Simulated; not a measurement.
# AlGa3N4: other elements on the same sites, part 2 of 3

The structure type of AlGa3N4 is kept and its elements are changed: Ga → Tl, N → P. Wanted are volume, gap and formation energy of each.

DFT r2SCAN, scalar-relativistic, plane waves, PAW. The steps go on from the part before.

### 5 A loose first relaxation (AlTl3P4)

Input file input.yaml:

```yaml
crystal:
  lattice:
    - [5.2331230033, 0.0, 0.0]
    - [0.0, 5.2331230033, 0.0]
    - [0.0, 0.0, 5.2331230033]
  atoms:
    - { symbol: Al, position: [0.0, 0.0, 0.0] }
    - { symbol: Tl, position: [0.5, 0.5, 0.0] }
    - { symbol: Tl, position: [0.5, 0.0, 0.5] }
    - { symbol: Tl, position: [0.0, 0.5, 0.5] }
    - { symbol: P, position: [0.7553510551, 0.7553510551, 0.2446489449] }
    - { symbol: P, position: [0.7553510551, 0.2446489449, 0.7553510551] }
    - { symbol: P, position: [0.2446489449, 0.7553510551, 0.7553510551] }
    - { symbol: P, position: [0.2446489449, 0.2446489449, 0.2446489449] }
basis:
  ecutwfc: 500
kpoints:
  mp_grid: { grid: [4, 4, 4] }
hamiltonian:
  xc: r2scan
scf:
  occupations: { method: gaussian, width: 0.1 }
output:
  forces: true
  stress: true
  eigenvalues: true
relax:
  adjacent_minimum: "off"
  f_tol: 0.05
  max_steps: 60
  cell: { stress_tol: 0.5 }
```

Started as:

```console
$ dft run input.yaml --threads 2 --pin off --max-ram 5120MiB --backend cpu --events-out ev --progress --plain --runs-dir out
```

What it wrote:

```text
Warning: RAYON_NUM_THREADS=2 ignored (pool sized by the plan → 2); use --threads N
[... 3 set-up lines as earlier in the session ...]
Pseudopotential: Tl, paw, valence charge 13, recommended cutoff 500 eV (meta_gga), Tl.paw
Pseudopotential: P, paw, valence charge 5, recommended cutoff 500 eV (meta_gga), P.paw
[... 6 set-up lines as earlier in the session ...]
Crystal: 8 atoms, lattice volume = 143.312 Å³
Basis set: ecut = 500 eV, 3743 PW (Γ), exchange–correlation on 160×160×160 points (64 copies of the dense FFT grid, shifted against one another)
Bands: 39, of which v1, the nominal top of the filled ones, is band 31 counted from 1 (30 counted from 0)
[... 1 set-up line as earlier in the session ...]
Space group: P-43m (ITA 215), of the structure as read, at distance tolerance 5.2e-5 Å
k-points: 10 of 64 (time reversal used)
[... 1 set-up line as earlier in the session ...]
Non-local potential: Tl, projectors of the file, l = 0: 2, l = 1: 2, l = 2: 2, l = 3: 1
Non-local potential: P, projectors of the file, l = 0: 2, l = 1: 2, l = 2: 2
[... 2 set-up lines as earlier in the session ...]
PAW frozen core: Tl, regenerated for the run's functional (the file was generated under x = pbe(κ = 0.804, μ = 0.2195149727645171), c = pbe(β = 0.06672455060314922))
PAW frozen core: P, regenerated for the run's functional (the file was generated under x = pbe(κ = 0.804, μ = 0.2195149727645171), c = pbe(β = 0.06672455060314922))
[... 1 set-up line as earlier in the session ...]
PAW one-centre angular grid: Tl, 590 points (default); XC on 160 Gauss nodes
PAW one-centre angular grid: P, 302 points (default); XC on 160 Gauss nodes
Initial density: superposition of atomic densities (neutral atoms: chi_scale 0, normalization atom), corrected by the library's trained network
[... 2 set-up lines as earlier in the session ...]
SCF iter   1: F=—  HF=-37945.803318 eV  |F-HF|=—  |Δ(HF+E_count)|=         —  Δρ=8.13e-3  dr2=9.13e-2  dr2_τ=2.48e-1  ethr=1.77e-3  ⟨swp⟩=10.0  Hψ=2255  notcnv=0
preconditioner: auto → Resta (q_TF=auto, 2.373 Å⁻¹)  ε∞=4.2  [insulator: Δε(μ)=1.355 eV  Ē_g=13.671 eV  σ=0.100 eV  W_gap=1.00  n_scr=26 (ndim 8)  ℏωp=24.4 eV  f_vac=0.000  D(μ)=0.00/eV (n_scr^D=0)  ε∞_Penn≈4.2]
SCF iter   2: F=—  HF=-37945.933977 eV  |F-HF|=—  |Δ(HF+E_count)|=   1.31e-1  Δρ=3.25e-3  dr2=1.33e-2  dr2_τ=1.81e-3  ethr=1.47e-4  ⟨swp⟩=2.2  Hψ=837  notcnv=0  defer=27
SCF iter   3: F=—  HF=-37945.934556 eV  |F-HF|=—  |Δ(HF+E_count)|=   5.79e-4  Δρ=1.06e-3  dr2=1.53e-3  dr2_τ=3.30e-5  ethr=2.15e-5  ⟨swp⟩=2.0  Hψ=633  notcnv=0  defer=27
SCF iter   4: F=—  HF=-37945.935029 eV  |F-HF|=—  |Δ(HF+E_count)|=   4.73e-4  Δρ=2.23e-4  dr2=7.12e-5  dr2_τ=1.90e-6  ethr=2.47e-6  ⟨swp⟩=2.9  Hψ=740  notcnv=0  defer=27
SCF iter   5: F=—  HF=-37945.935049 eV  |F-HF|=—  |Δ(HF+E_count)|=   1.99e-5  Δρ=2.97e-5  dr2=1.25e-6  dr2_τ=9.84e-8  ethr=1.15e-7  ⟨swp⟩=3.0  Hψ=724  notcnv=0  defer=27
SCF iter   6: F=-37945.935050 eV  HF=-37945.935050 eV  |F-HF|=1.35e-8  |Δ(HF+E_count)|=   6.42e-7  Δρ=5.63e-6  dr2=3.88e-8  dr2_τ=2.92e-9  ethr=1.61e-10  ⟨swp⟩=14.0  Hψ=2274  notcnv=0
SCF 1 converged in 6 iterations: F = -37945.935050 eV  dr2 = 3.88e-8
relax step   1: F+E_penalty+E_count = -37945.93504984 eV  Δ(F+E_penalty+E_count) = +0.000e0 eV  max|allowed force component| = 1.392e0 eV/Å  Δτ_max = 0.0000 Å  P = +51.554 GPa  Ω = 143.312 Å³  (6 SCF iters, dr2 threshold 1.00e-7 eV, accepted)
Crystal: 8 atoms, lattice volume = 165.300 Å³
Basis set: ecut = 500 eV, 4169 PW (Γ), exchange–correlation on 160×160×160 points (64 copies of the dense FFT grid, shifted against one another)
Initial density: handed on by an earlier stage of this run
Initial wavefunctions: those handed on with the density
iter 1 solved again at ethr=3.91e-4 eV; its pass at ethr=3.10e-3 eV (dr2=2.42e-1 eV) is discarded
SCF iter   1: F=—  HF=-37949.812794 eV  |F-HF|=—  |Δ(HF+E_count)|=         —  Δρ=1.02e-2  dr2=2.44e-1  dr2_τ=6.77e-1  ethr=3.91e-4  ⟨swp⟩=1.5  Hψ=2536  notcnv=0
preconditioner: auto → Resta (q_TF=auto, 2.317 Å⁻¹)  ε∞=4.2  [insulator: Δε(μ)=1.496 eV  Ē_g=12.739 eV  σ=0.100 eV  W_gap=1.00  n_scr=32 (ndim 8)  ℏωp=22.7 eV  f_vac=0.007  D(μ)=0.00/eV (n_scr^D=0)  ε∞_Penn≈4.2]
SCF iter   2: F=—  HF=-37951.108220 eV  |F-HF|=—  |Δ(HF+E_count)|=    1.30e0  Δρ=6.53e-3  dr2=1.14e-1  dr2_τ=3.60e-3  ethr=3.91e-4  ⟨swp⟩=3.0  Hψ=840  notcnv=0
SCF iter   3: F=—  HF=-37951.079590 eV  |F-HF|=—  |Δ(HF+E_count)|=   2.86e-2  Δρ=1.68e-3  dr2=5.01e-3  dr2_τ=1.55e-3  ethr=1.84e-4  ⟨swp⟩=2.5  Hψ=779  notcnv=0  defer=4
SCF iter   4: F=—  HF=-37951.080163 eV  |F-HF|=—  |Δ(HF+E_count)|=   5.73e-4  Δρ=7.75e-4  dr2=9.88e-4  dr2_τ=5.49e-5  ethr=8.09e-6  ⟨swp⟩=2.6  Hψ=662  notcnv=0  defer=4
SCF iter   5: F=—  HF=-37951.080482 eV  |F-HF|=—  |Δ(HF+E_count)|=   3.19e-4  Δρ=2.31e-4  dr2=1.16e-4  dr2_τ=1.77e-6  ethr=1.59e-6  ⟨swp⟩=2.6  Hψ=691  notcnv=0  defer=4
SCF iter   6: F=—  HF=-37951.080469 eV  |F-HF|=—  |Δ(HF+E_count)|=   1.29e-5  Δρ=2.26e-5  dr2=7.71e-7  dr2_τ=1.15e-7  ethr=1.29e-9  ⟨swp⟩=9.5  Hψ=2585  notcnv=0
SCF iter   7: F=-37951.080469 eV  HF=-37951.080469 eV  |F-HF|=1.88e-8  |Δ(HF+E_count)|=   1.91e-7  Δρ=6.48e-6  dr2=1.10e-7  dr2_τ=2.03e-9  ethr=1.24e-9  ⟨swp⟩=3.2  Hψ=1556  notcnv=0
SCF 2 converged in 7 iterations: F = -37951.080469 eV  dr2 = 1.10e-7
relax step   2: F+E_penalty+E_count = -37951.08046894 eV  Δ(F+E_penalty+E_count) = -5.145e0 eV  max|allowed force component| = 3.611e-1 eV/Å  Δτ_max = 0.0580 Å  P = +21.823 GPa  Ω = 165.300 Å³  energy of the carried Pulay correction = -2.136e-3 eV  (7 SCF iters, dr2 threshold 8.00e-7 eV, accepted)
Crystal: 8 atoms, lattice volume = 186.194 Å³
Basis set: ecut = 500 eV, 4729 PW (Γ), exchange–correlation on 160×160×160 points (64 copies of the dense FFT grid, shifted against one another)
iter 1 solved again at ethr=1.70e-4 eV; its pass at ethr=3.10e-3 eV (dr2=1.05e-1 eV) is discarded
SCF iter   1: F=—  HF=-37951.996808 eV  |F-HF|=—  |Δ(HF+E_count)|=         —  Δρ=6.21e-3  dr2=1.08e-1  dr2_τ=4.19e-1  ethr=1.70e-4  ⟨swp⟩=1.9  Hψ=2264  notcnv=0
preconditioner: auto → Resta (q_TF=auto, 2.271 Å⁻¹)  ε∞=4.1  [insulator: Δε(μ)=0.888 eV  Ē_g=12.082 eV  σ=0.100 eV  W_gap=1.00  n_scr=32 (ndim 8)  ℏωp=21.4 eV  f_vac=0.013  D(μ)=0.00/eV (n_scr^D=0)  ε∞_Penn≈4.1]
SCF iter   2: F=—  HF=-37952.922612 eV  |F-HF|=—  |Δ(HF+E_count)|=   9.26e-1  Δρ=4.66e-3  dr2=7.06e-2  dr2_τ=1.60e-3  ethr=1.70e-4  ⟨swp⟩=3.0  Hψ=829  notcnv=0
SCF iter   3: F=—  HF=-37952.905361 eV  |F-HF|=—  |Δ(HF+E_count)|=   1.73e-2  Δρ=1.39e-3  dr2=4.42e-3  dr2_τ=3.28e-4  ethr=1.14e-4  ⟨swp⟩=2.1  Hψ=567  notcnv=0
SCF iter   4: F=—  HF=-37952.905864 eV  |F-HF|=—  |Δ(HF+E_count)|=   5.02e-4  Δρ=5.16e-4  dr2=8.89e-4  dr2_τ=3.17e-5  ethr=7.12e-6  ⟨swp⟩=2.9  Hψ=730  notcnv=0
SCF iter   5: F=—  HF=-37952.905907 eV  |F-HF|=—  |Δ(HF+E_count)|=   4.36e-5  Δρ=1.88e-4  dr2=1.00e-4  dr2_τ=1.86e-6  ethr=1.43e-6  ⟨swp⟩=2.1  Hψ=554  notcnv=0
SCF iter   6: F=—  HF=-37952.905896 eV  |F-HF|=—  |Δ(HF+E_count)|=   1.13e-5  Δρ=1.15e-4  dr2=3.02e-5  dr2_τ=6.52e-7  ethr=1.62e-7  ⟨swp⟩=2.4  Hψ=547  notcnv=0
SCF iter   7: F=—  HF=-37952.905893 eV  |F-HF|=—  |Δ(HF+E_count)|=   3.04e-6  Δρ=5.57e-5  dr2=8.30e-6  dr2_τ=9.87e-8  ethr=4.87e-8  ⟨swp⟩=1.2  Hψ=386  notcnv=0
SCF iter   8: F=—  HF=-37952.905892 eV  |F-HF|=—  |Δ(HF+E_count)|=   1.34e-6  Δρ=1.92e-5  dr2=9.64e-7  dr2_τ=1.21e-8  ethr=1.34e-8  ⟨swp⟩=2.1  Hψ=482  notcnv=0
SCF iter   9: F=-37952.905891 eV  HF=-37952.905891 eV  |F-HF|=3.14e-9  |Δ(HF+E_count)|=   1.66e-7  Δρ=1.13e-6  dr2=5.10e-9  dr2_τ=1.22e-10  ethr=1.29e-9  ⟨swp⟩=9.5  Hψ=1800  notcnv=0
SCF 3 converged in 9 iterations: F = -37952.905891 eV  dr2 = 5.10e-9
relax step   3: F+E_penalty+E_count = -37952.90589147 eV  Δ(F+E_penalty+E_count) = -1.825e0 eV  max|allowed force component| = 6.392e-2 eV/Å  Δτ_max = 0.0217 Å  P = +7.172 GPa  Ω = 186.194 Å³  energy of the carried Pulay correction = -3.903e-3 eV  (9 SCF iters, dr2 threshold 8.00e-7 eV, accepted)
Crystal: 8 atoms, lattice volume = 198.453 Å³
Basis set: ecut = 500 eV, 5041 PW (Γ), exchange–correlation on 160×160×160 points (64 copies of the dense FFT grid, shifted against one another)
iter 1 solved again at ethr=3.73e-5 eV; its pass at ethr=3.10e-3 eV (dr2=2.31e-2 eV) is discarded
SCF iter   1: F=—  HF=-37952.962915 eV  |F-HF|=—  |Δ(HF+E_count)|=         —  Δρ=2.73e-3  dr2=2.24e-2  dr2_τ=1.12e-1  ethr=3.73e-5  ⟨swp⟩=2.0  Hψ=2160  notcnv=0
preconditioner: auto → Resta (q_TF=auto, 2.247 Å⁻¹)  ε∞=4.1  [insulator: Δε(μ)=0.501 eV  Ē_g=11.763 eV  σ=0.100 eV  W_gap=1.00  n_scr=32 (ndim 8)  ℏωp=20.8 eV  f_vac=0.010  D(μ)=0.00/eV (n_scr^D=0)  ε∞_Penn≈4.1]
SCF iter   2: F=—  HF=-37953.244667 eV  |F-HF|=—  |Δ(HF+E_count)|=   2.82e-1  Δρ=2.26e-3  dr2=1.77e-2  dr2_τ=3.04e-4  ethr=3.62e-5  ⟨swp⟩=2.2  Hψ=782  notcnv=0
SCF iter   3: F=—  HF=-37953.240589 eV  |F-HF|=—  |Δ(HF+E_count)|=   4.08e-3  Δρ=7.11e-4  dr2=1.24e-3  dr2_τ=7.80e-5  ethr=2.86e-5  ⟨swp⟩=2.0  Hψ=501  notcnv=0
SCF iter   4: F=—  HF=-37953.240704 eV  |F-HF|=—  |Δ(HF+E_count)|=   1.15e-4  Δρ=2.21e-4  dr2=1.47e-4  dr2_τ=1.00e-5  ethr=2.00e-6  ⟨swp⟩=3.0  Hψ=738  notcnv=0
SCF iter   5: F=—  HF=-37953.240740 eV  |F-HF|=—  |Δ(HF+E_count)|=   3.54e-5  Δρ=1.25e-4  dr2=5.31e-5  dr2_τ=7.21e-7  ethr=2.37e-7  ⟨swp⟩=3.0  Hψ=822  notcnv=0
SCF iter   6: F=—  HF=-37953.240732 eV  |F-HF|=—  |Δ(HF+E_count)|=   7.38e-6  Δρ=6.46e-5  dr2=1.11e-5  dr2_τ=1.94e-7  ethr=8.56e-8  ⟨swp⟩=2.5  Hψ=508  notcnv=0
SCF iter   7: F=—  HF=-37953.240731 eV  |F-HF|=—  |Δ(HF+E_count)|=   1.33e-6  Δρ=2.83e-5  dr2=2.35e-6  dr2_τ=2.69e-8  ethr=1.78e-8  ⟨swp⟩=2.0  Hψ=484  notcnv=0
SCF iter   8: F=-37953.240731 eV  HF=-37953.240731 eV  |F-HF|=1.93e-7  |Δ(HF+E_count)|=   3.26e-7  Δρ=1.14e-5  dr2=3.96e-7  dr2_τ=4.80e-9  ethr=1.29e-9  ⟨swp⟩=7.1  Hψ=1658  notcnv=0
SCF 4 converged in 8 iterations: F = -37953.240731 eV  dr2 = 3.96e-7
relax step   4: F+E_penalty+E_count = -37953.24073064 eV  Δ(F+E_penalty+E_count) = -3.348e-1 eV  max|allowed force component| = 1.837e-2 eV/Å  Δτ_max = 0.0049 Å  P = +1.869 GPa  Ω = 198.453 Å³  energy of the carried Pulay correction = -4.842e-3 eV  (8 SCF iters, dr2 threshold 8.00e-7 eV, accepted)
Crystal: 8 atoms, lattice volume = 204.464 Å³
Basis set: ecut = 500 eV, 5185 PW (Γ), exchange–correlation on 160×160×160 points (64 copies of the dense FFT grid, shifted against one another)
iter 1 solved again at ethr=6.55e-6 eV; its pass at ethr=3.10e-3 eV (dr2=4.06e-3 eV) is discarded
SCF iter   1: F=—  HF=-37953.208986 eV  |F-HF|=—  |Δ(HF+E_count)|=         —  Δρ=1.17e-3  dr2=3.91e-3  dr2_τ=2.38e-2  ethr=6.55e-6  ⟨swp⟩=2.1  Hψ=2044  notcnv=0
preconditioner: auto → Resta (q_TF=auto, 2.236 Å⁻¹)  ε∞=4.1  [insulator: Δε(μ)=0.308 eV  Ē_g=11.621 eV  σ=0.100 eV  W_gap=0.97  n_scr=32 (ndim 8)  ℏωp=20.4 eV  f_vac=0.009  D(μ)=0.06/eV (n_scr^D=0)  ε∞_Penn≈4.1]
SCF iter   2: F=—  HF=-37953.272726 eV  |F-HF|=—  |Δ(HF+E_count)|=   6.37e-2  Δρ=1.00e-3  dr2=3.48e-3  dr2_τ=4.80e-5  ethr=6.31e-6  ⟨swp⟩=2.0  Hψ=746  notcnv=0
SCF iter   3: F=—  HF=-37953.271983 eV  |F-HF|=—  |Δ(HF+E_count)|=   7.42e-4  Δρ=3.61e-4  dr2=3.22e-4  dr2_τ=1.35e-5  ethr=5.61e-6  ⟨swp⟩=2.0  Hψ=498  notcnv=0
SCF iter   4: F=—  HF=-37953.271998 eV  |F-HF|=—  |Δ(HF+E_count)|=   1.44e-5  Δρ=9.88e-5  dr2=3.19e-5  dr2_τ=2.84e-6  ethr=5.19e-7  ⟨swp⟩=3.0  Hψ=759  notcnv=0
SCF iter   5: F=—  HF=-37953.272003 eV  |F-HF|=—  |Δ(HF+E_count)|=   5.46e-6  Δρ=5.31e-5  dr2=1.02e-5  dr2_τ=1.54e-7  ethr=5.15e-8  ⟨swp⟩=2.9  Hψ=821  notcnv=0
SCF iter   6: F=—  HF=-37953.272002 eV  |F-HF|=—  |Δ(HF+E_count)|=   1.15e-6  Δρ=3.12e-5  dr2=2.86e-6  dr2_τ=4.04e-8  ethr=1.64e-8  ⟨swp⟩=2.2  Hψ=533  notcnv=0
SCF iter   7: F=-37953.272001 eV  HF=-37953.272002 eV  |F-HF|=3.54e-7  |Δ(HF+E_count)|=   3.30e-7  Δρ=1.53e-5  dr2=7.35e-7  dr2_τ=6.90e-9  ethr=1.29e-9  ⟨swp⟩=5.5  Hψ=1680  notcnv=0
SCF 5 converged in 7 iterations: F = -37953.272001 eV  dr2 = 7.35e-7
relax step   5: F+E_penalty+E_count = -37953.27200129 eV  Δ(F+E_penalty+E_count) = -3.127e-2 eV  max|allowed force component| = 5.369e-3 eV/Å  Δτ_max = 0.0035 Å  P = -0.130 GPa  Ω = 204.464 Å³  energy of the carried Pulay correction = -5.278e-3 eV  (7 SCF iters, dr2 threshold 8.00e-7 eV, accepted)
Basis set: ecut = 500 eV, 5185 PW (Γ), exchange–correlation on 180×180×180 points (64 copies of the dense FFT grid, shifted against one another)
Initial wavefunctions: pseudopotential atomic-orbital guess (no wavefunctions were taken with the density)
iter 1 solved again at ethr=5.55e-7 eV; its pass at ethr=3.10e-3 eV (dr2=3.44e-4 eV) is discarded
SCF iter   1: F=—  HF=-37953.281877 eV  |F-HF|=—  |Δ(HF+E_count)|=         —  Δρ=2.31e-4  dr2=1.56e-5  dr2_τ=9.95e-5  ethr=5.55e-7  ⟨swp⟩=3.6  Hψ=2975  notcnv=0
preconditioner: auto → Resta (q_TF=auto, 2.236 Å⁻¹)  ε∞=4.1  [insulator: Δε(μ)=0.288 eV  Ē_g=11.618 eV  σ=0.100 eV  W_gap=0.95  n_scr=32 (ndim 8)  ℏωp=20.4 eV  f_vac=0.006  D(μ)=0.08/eV (n_scr^D=0)  ε∞_Penn≈4.1]
SCF iter   2: F=—  HF=-37953.282014 eV  |F-HF|=—  |Δ(HF+E_count)|=   1.37e-4  Δρ=1.21e-4  dr2=3.79e-6  dr2_τ=3.99e-6  ethr=2.52e-8  ⟨swp⟩=2.0  Hψ=700  notcnv=0
SCF iter   3: F=—  HF=-37953.282006 eV  |F-HF|=—  |Δ(HF+E_count)|=   8.03e-6  Δρ=1.84e-5  dr2=1.53e-7  dr2_τ=8.31e-8  ethr=6.11e-9  ⟨swp⟩=2.0  Hψ=700  notcnv=0
SCF iter   4: F=-37953.282007 eV  HF=-37953.282007 eV  |F-HF|=1.88e-9  |Δ(HF+E_count)|=   7.27e-7  Δρ=1.22e-6  dr2=1.74e-9  dr2_τ=5.60e-10  ethr=1.29e-11  ⟨swp⟩=6.3  Hψ=2191  notcnv=0
SCF 6 converged in 4 iterations: F = -37953.282007 eV  dr2 = 1.74e-9
relax step   6: F+E_penalty+E_count = -37953.28200696 eV  Δ(F+E_penalty+E_count) = -1.001e-2 eV  max|allowed force component| = 5.652e-3 eV/Å  Δτ_max = 0.0000 Å  P = -0.094 GPa  Ω = 204.464 Å³  stress off target by 9.40e-2 GPa  SCF on the basis re-selected at this cell (its energy is not comparable with the rows above)  (4 SCF iters)
basis re-selected at this cell: Δ(F+E_penalty+E_count) = -1.001e-2 eV, ΔP = +0.036 GPa vs the last step (what re-selecting the basis moved, of the pressure what is left beyond the Pulay correction that the steps carried, after the strain that the cell walked since its last selection, with what the two solves' SCF thresholds leave and, on support functions, any second-order correction that the steps lacked; it is no measure of the basis error at this ecutwfc). The dense FFT grid was sized anew with the basis: this SCF ran on 45×45×45 points, the steps before it on 40×40×40, so part of this shift can come from that change (see relax.cell in the input reference). This SCF's stress stands 9.40e-2 GPa from its target on what of the cell is left free (relax.cell.stress_tol is 5.00e-1 GPa) and its largest allowed force component is 5.65e-3 eV/Å (relax.f_tol is 5.00e-2 eV/Å): within both
SCF converged after 4 iterations
Free energy (F): -37953.282007 eV
Harris-Foulkes:  -37953.282007 eV  (|F-HF|=1.88e-9)
Internal energy: -37953.281632 eV  (E = F + TS)
E sigma→0 (E₀):  -37953.281819 eV
Entropy (-TS):   -0.000375 eV (-0.047 meV/atom)
Fermi energy:    6.535435 eV
--- Per-component energies (eV) ---
  E_band       = -107.588109
  E_kinetic    = 1313.874347
  E_local      = -3845.191886  (includes V_loc(G=0)·N_el)
  E_nonlocal   = 1095.501292
  E_hartree    = 1465.415953
  E_xc         = -917.049202
  E_vxc        = -750.384441  (∫ρ·V_xc dr)
  E_paw        = -33369.374883  (= ΣΔE_a)
  E_vpaw       = -900.820060  (= ΣTr[D̂ρ^β])
  E_aug_tail   = 0.000055  (compensation charges beyond the density's cutoff)
  E_vtau       = 48.601725  (kinetic-family band-sum trace: ∫τ·v_τ [+ j·A + Jᵃ·Aᵃ] dr)
  E_ewald      = -3699.153115
  E_core_change = 2.695806  (= ΣΔE_core)
  E_smearing   = -0.000375  (= −TS)
  E_closure    = 0.000000  (closes the sum)
  Σ components = -37953.282007   (vs F -37953.282007, Δ=0.00e0)
--- Forces (eV/Å), atoms counted from 1 ---
  atom   1  Al     0.00000000     0.00000000     0.00000000
  atom   2  Tl     0.00000000     0.00000000    -0.00000000
  atom   3  Tl     0.00000000     0.00000000     0.00000000
  atom   4  Tl     0.00000000     0.00000000    -0.00000000
  atom   5  P     -0.00565175    -0.00565175     0.00565175
  atom   6  P     -0.00565175     0.00565175    -0.00565175
  atom   7  P      0.00565175    -0.00565175    -0.00565175
  atom   8  P      0.00565175     0.00565175     0.00565175
  max |Σ_I F_I| component: 2.17e-17 eV/Å
--- Stress (GPa, compression-positive) ---
       -0.093975      -0.000000       0.000000
       -0.000000      -0.093975       0.000000
        0.000000       0.000000      -0.093975
  P = ⅓ Tr σ = -0.0940 GPa (-0.940 kbar)
--- Band table (eV; the first three rows and the last of 10) ---
  k-point 0: bands = ["-5.9003", "-5.9003", "-5.9003", "-5.8047", "-5.3060", "-5.3060", "-5.3060", "-5.1767", "-5.1424", "-5.1424", "-5.1242", "-5.1242", "-5.1242", "-5.0462", "-5.0462", "-4.9791", "-2.7398", "-2.7398", "-2.7398", "-0.3009", "-0.3009", "0.2203", "3.8855", "3.8855", "3.8855", "4.2191", "4.2191", "4.2191", "6.3751", "6.3751", "6.3751", "6.6634", "7.9073", "7.9073", "8.7340", "8.7340", "8.7340", "9.9197", "10.9043"]
  k-point 1: bands = ["-5.9270", "-5.8918", "-5.8918", "-5.7437", "-5.2960", "-5.2960", "-5.2235", "-5.1671", "-5.1671", "-5.1408", "-5.1404", "-5.1041", "-5.0773", "-5.0462", "-5.0287", "-4.9962", "-3.4318", "-2.6783", "-2.6783", "-0.2445", "-0.0078", "0.8704", "3.6691", "3.6797", "3.6797", "3.7645", "4.3454", "4.3454", "4.7316", "5.9778", "5.9778", "8.1156", "8.1790", "8.8863", "9.0512", "9.4975", "9.4975", "10.2226", "10.5628"]
  k-point 2: bands = ["-5.9356", "-5.8831", "-5.8831", "-5.7156", "-5.2656", "-5.2656", "-5.2299", "-5.2299", "-5.1700", "-5.1398", "-5.1231", "-5.1151", "-5.0656", "-5.0526", "-5.0241", "-4.4726", "-4.3529", "-2.6160", "-2.6160", "-0.1828", "0.0522", "2.0499", "3.1984", "3.3984", "3.4252", "3.4252", "3.6854", "4.8292", "4.8292", "5.3008", "5.3008", "8.5469", "8.6713", "9.5728", "9.6821", "10.1672", "11.0121", "11.0121", "11.7372"]
  k-point 9: bands = ["-6.0809", "-5.8152", "-5.8152", "-5.8152", "-5.2781", "-5.2781", "-5.2781", "-5.2713", "-5.2713", "-5.0969", "-5.0969", "-5.0969", "-5.0225", "-5.0225", "-5.0225", "-3.5564", "-3.5564", "-3.5564", "-3.0828", "-0.0822", "-0.0822", "-0.0822", "0.8766", "4.9908", "4.9908", "4.9908", "5.6642", "5.6642", "5.6642", "5.7656", "5.7656", "7.2918", "7.2918", "7.2918", "8.6157", "11.0356", "11.0356", "11.5480", "11.5480"]
--- Relaxed structure (5 steps of the walk, 5 accepted, 1 SCFs on fresh bases) ---
  F+E_penalty+E_count = -37953.28200696 eV   max|allowed force component| = 5.652e-3 eV/Å   (the final SCF, on the basis selected at the relaxed cell)
  cell:  # Å, volume = 204.4637 Å³
    - [5.8912218737822855, -1.3995090929213915e-32, 1.155560854824712e-33]
    - [-5.7777898331617076e-33, 5.8912218737822855, 1.951609299131636e-32]
    - [1.2839821781818583e-34, 1.1042001236012523e-32, 5.8912218737822855]
  atoms:
    - { symbol: Al, position: [2.9005300286703174e-19, 2.3825782378363335e-19, -4.143614326671884e-20] }
    - { symbol: Tl, position: [0.5, 0.5, -4.1436143266719526e-20] }
    - { symbol: Tl, position: [0.5, 2.3825782378363383e-19, 0.5] }
    - { symbol: Tl, position: [2.9005300286703164e-19, 0.5, 0.5] }
    - { symbol: P, position: [0.7650725926136064, 0.7650725926136064, 0.23492740738639348] }
    - { symbol: P, position: [0.7650725926136064, 0.23492740738639348, 0.7650725926136064] }
    - { symbol: P, position: [0.23492740738639348, 0.7650725926136064, 0.7650725926136064] }
    - { symbol: P, position: [0.23492740738639348, 0.23492740738639348, 0.23492740738639348] }
```

Wall time 84 s (2 threads of Intel Xeon at 2.50GHz (Skylake/Cascade Lake), shared host); peak memory 0.81 GiB.

Step by step:

| step | E - E(step 1) (eV/cell) | largest force component (eV/Å) | pressure (GPa) | volume (Å³) |
| --- | --- | --- | --- | --- |
| 1 | 0.0000 | 1.3923 | 51.55 | 143.31 |
| 2 | -5.1454 | 0.3611 | 21.82 | 165.30 |
| 3 | -6.9708 | 0.0639 | 7.17 | 186.19 |
| 4 | -7.3057 | 0.0184 | 1.87 | 198.45 |
| 5 | -7.3370 | 0.0054 | -0.13 | 204.46 |
| 6 | -7.3470 | 0.0057 | -0.09 | 204.46 |

Step 1 is the start. Step 6 repeats the geometry before it on a plane-wave basis chosen anew for that cell, so its energy need not be comparable with the rows above.

|  | before | after | change |
| --- | --- | --- | --- |
| a (Å) | 5.233 | 5.891 | +12.6 % |
| b (Å) | 5.233 | 5.891 | +12.6 % |
| c (Å) | 5.233 | 5.891 | +12.6 % |
| volume (Å³/atom) | 17.91 | 25.56 | +42.7 % |
| shortest distance (Å) | 2.218 | 2.397 | +8.1 % |
| space group (0.01 Å) | P-43m | P-43m | same |

The run keeps the 24 symmetry operations of the start, so it could not have lowered the symmetry.

[end of part 2 of 3]
